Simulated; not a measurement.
# Ti: varying the input, part 2 of 2

Aim: change settings of a sound input for Ti at random, sound and unsound, see how each run ends, and step back from each failure until it runs.

DFT PBE, scalar-relativistic, plane waves, PAW for the reference; the trials change it, as their inputs show.

These settings were drawn at random to show what each does; none of the numbers is a converged property of the crystal.

The input of step 2, to which the differences refer:

```yaml
crystal:
  lattice:
    - [4.5673748306, 0.0, 0.0]
    - [-2.2836874153, 3.9554626319, 0.0]
    - [0.0, 0.0, 2.82624427]
  atoms:
    - { symbol: Ti, position: [0.0, 0.0, 0.0] }
    - { symbol: Ti, position: [0.33333333, 0.66666667, 0.5] }
    - { symbol: Ti, position: [0.66666667, 0.33333333, 0.5] }
basis:
  ecutwfc: 420
kpoints:
  mp_grid: { grid: [6, 6, 6] }
hamiltonian:
  xc: pbe
scf:
  occupations: { method: gaussian, width: 0.1 }
output:
  forces: true
  stress: true
  eigenvalues: true
```

### Step 10. Trial 7

The input, input.yaml:

```yaml
crystal:
  lattice:
    - [4.5673748306, 0.0, 0.0]
    - [-2.2836874153, 3.9554626319, 0.0]
    - [0.0, 0.0, 2.82624427]
  atoms:
    - { symbol: Ti, position: [0.0, 0.0, 0.0] }
    - { symbol: Ti, position: [0.3333333333, 0.6666666667, 0.5] }
    - { symbol: Ti, position: [0.6666666667, 0.3333333333, 0.5] }
basis:
  ecutwfc: 420
  precision: f64
kpoints:
  mp_grid: { kspacing: 1.4 }
hamiltonian:
  xc: pbe
scf:
  occupations: { method: gaussian, width: "0.02 Ry" }
  convergence: { dr2_threshold: "1e-12 eV" }
output:
  forces: true
  stress: true
  eigenvalues: true
```

On the command line:

```
$ dft run input.yaml --threads 1 --pin off --max-ram 1331MiB --backend cpu --events-out ev --progress --plain --runs-dir out
```

The log of the run (excerpt; [...] marks lines left out):

```text
[...]
SCF converged after 10 iterations
Free energy (F): -7499.452579 eV
[...]
E sigma→0 (E₀):  -7499.369081 eV
Entropy (-TS):   -0.166996 eV (-55.665 meV/atom)
Fermi energy:    13.568325 eV
[...]
--- Forces (eV/Å), atoms counted from 1 ---
  atom   1  Ti    -0.00000000    -0.00000000     0.00000000
  atom   2  Ti     0.00000000     0.00000000     0.00000000
  atom   3  Ti     0.00000000    -0.00000000     0.00000000
[...]
--- Stress (GPa, compression-positive) ---
        3.204579       0.000000       0.000000
        0.000000       3.204579       0.000000
        0.000000       0.000000     -20.047938
  P = ⅓ Tr σ = -4.5463 GPa (-45.463 kbar)
--- Band table (eV) ---
  k-point 0: bands = ["-43.2050", "-42.6983", "-42.5204", "-19.5639", "-19.5639", "-19.1847", "-19.1847", "-19.0857", "-18.7566", "-18.6533", "-18.5879", "-18.5879", "7.4983", "11.7096", "12.9018", "12.9018", "13.0756", "13.0756", "13.7120", "14.3815", "15.0395", "15.0395"]
[...]
```

It took 1.9 s on 1 thread of an x86-64 CPU, shared host; peak memory 0.29 GiB.


### Step 11. Trial 8

The input, input.yaml:

```yaml
crystal:
  lattice:
    - [4.5673748306, 0.0, 0.0]
    - [-2.2836874153, 3.9554626319, 0.0]
    - [0.0, 0.0, 2.82624427]
  atoms:
    - { symbol: Ti, position: [0.0, 0.0, 0.0] }
    - { symbol: Ti, position: [0.3333333333, 0.6666666667, 0.5] }
    - { symbol: Ti, position: [0.6666666667, 0.3333333333, 0.5] }
basis:
  ecutwfc: 420
  precision: f64
kpoints:
  mp_grid: { grid: [6, 6, 6] }
hamiltonian:
  xc: lda
scf:
  occupations: { method: gaussian, width: 0.1 }
  max_iter: 100
output:
  forces: true
  stress: true
  eigenvalues: true
```

On the command line:

```
$ dft run input.yaml --threads 1 --pin off --max-ram 1331MiB --backend cpu --events-out ev --progress --plain --runs-dir out
```

The log of the run (excerpt; [...] marks lines left out):

```text
Warning: RAYON_NUM_THREADS=1 ignored (pool sized by the plan → 1); use --threads N
[...]
Pseudopotentials: kind: paw
Pseudopotential: Ti, paw, valence charge 12, recommended cutoff 420 eV (normal), Ti.paw
Functional definition: SPW92
[...]
Crystal: 3 atoms, lattice volume = 51.059 Å³
Basis set: ecut = 420 eV, 975 PW (Γ)
Bands: 22, of which v1, the nominal top of the filled ones, is band 18 counted from 1 (17 counted from 0)
Symmetry: 24 space group operations
Space group: P6/mmm (ITA 191), of the structure as read, at distance tolerance 3.7e-5 Å
k-points: 28 of 216
[...]
SCF iter   1: F=—  HF=-7350.905017 eV  |F-HF|=—  |Δ(HF+E_count)|=         —  Δρ=1.30e-2  dr2=1.13e-1  ethr=1.77e-3  ⟨swp⟩=4.1  Hψ=2114  notcnv=0
[...]
SCF iter   7: F=-7350.887344 eV  HF=-7350.887344 eV  |F-HF|=3.93e-10  |Δ(HF+E_count)|=   6.45e-8  Δρ=2.03e-6  dr2=1.23e-9  ethr=2.78e-10  ⟨swp⟩=4.9  Hψ=2213  notcnv=0
[...]
SCF converged after 7 iterations
Free energy (F): -7350.887344 eV
[...]
E sigma→0 (E₀):  -7350.879197 eV
Entropy (-TS):   -0.016294 eV (-5.431 meV/atom)
Fermi energy:    13.227513 eV
[...]
--- Forces (eV/Å), atoms counted from 1 ---
  atom   1  Ti     0.00000000    -0.00000000     0.00000000
  atom   2  Ti     0.00000000     0.00000000     0.00000000
  atom   3  Ti     0.00000000    -0.00000000     0.00000000
[...]
--- Stress (GPa, compression-positive) ---
       -8.094100       0.000000       0.000000
        0.000000      -8.094100       0.000000
        0.000000       0.000000      -7.506899
  P = ⅓ Tr σ = -7.8984 GPa (-78.984 kbar)
--- Band table (eV; the first three rows and the last of 28) ---
  k-point 0: bands = ["-43.0154", "-42.7456", "-42.5705", "-19.6515", "-19.6515", "-19.5404", "-19.5404", "-19.2511", "-19.0412", "-18.9551", "-18.9188", "-18.9188", "7.2381", "11.2857", "12.5653", "12.5653", "12.6810", "12.6810", "13.2139", "13.9005", "14.5235", "14.5235"]
[...]
```

Wall time 4.7 s (1 thread of an x86-64 CPU, shared host); peak memory 0.32 GiB.

The run converges in 7 SCF iterations on 28 irreducible k-points: pressure -7.90 GPa, no gap on the mesh.

### Step 12. The trials side by side

What follows sums up all 2 parts.

```
trial                                                                                      keys drawn  first outcome                 set back  last run, energy against the reference (per atom)  its CPU time
    1                 the charge, the dispersion correction, the wavefunction cutoff, the occupations      converged                     none                                                n/a         4.1 s
    2                           the Hubbard term, the wavefunction cutoff, the grid and accuracy keys      converged                     none                                                n/a         7.3 s
    3                        the structure, the k-points, the mixing, the occupations, the functional      converged                     none                                                n/a         1.5 s
    4                                                           the outputs asked, the density cutoff      converged                     none                                           0.00 meV         3.4 s
    5                                            the wavefunction cutoff, the search for lower states        refused  the wavefunction cutoff                                           0.00 meV         4.3 s
    6  the charge, the SCF limits, the k-points, the task, the functional, the grid and accuracy keys      converged                     none                                                n/a         1.9 s
    7                       the SCF limits, the k-points, the occupations, the grid and accuracy keys      converged                     none                                           -117 meV         1.5 s
    8                                      the SCF limits, the functional, the grid and accuracy keys      converged                     none                                                n/a         3.9 s
```

Of the 8 drawn inputs in this table 7 converged at once. Energies (at zero smearing) are compared only where functional, U, dispersion, potentials, charge, fields and number of atoms are the reference's. Settings here are deliberately varied, not converged.
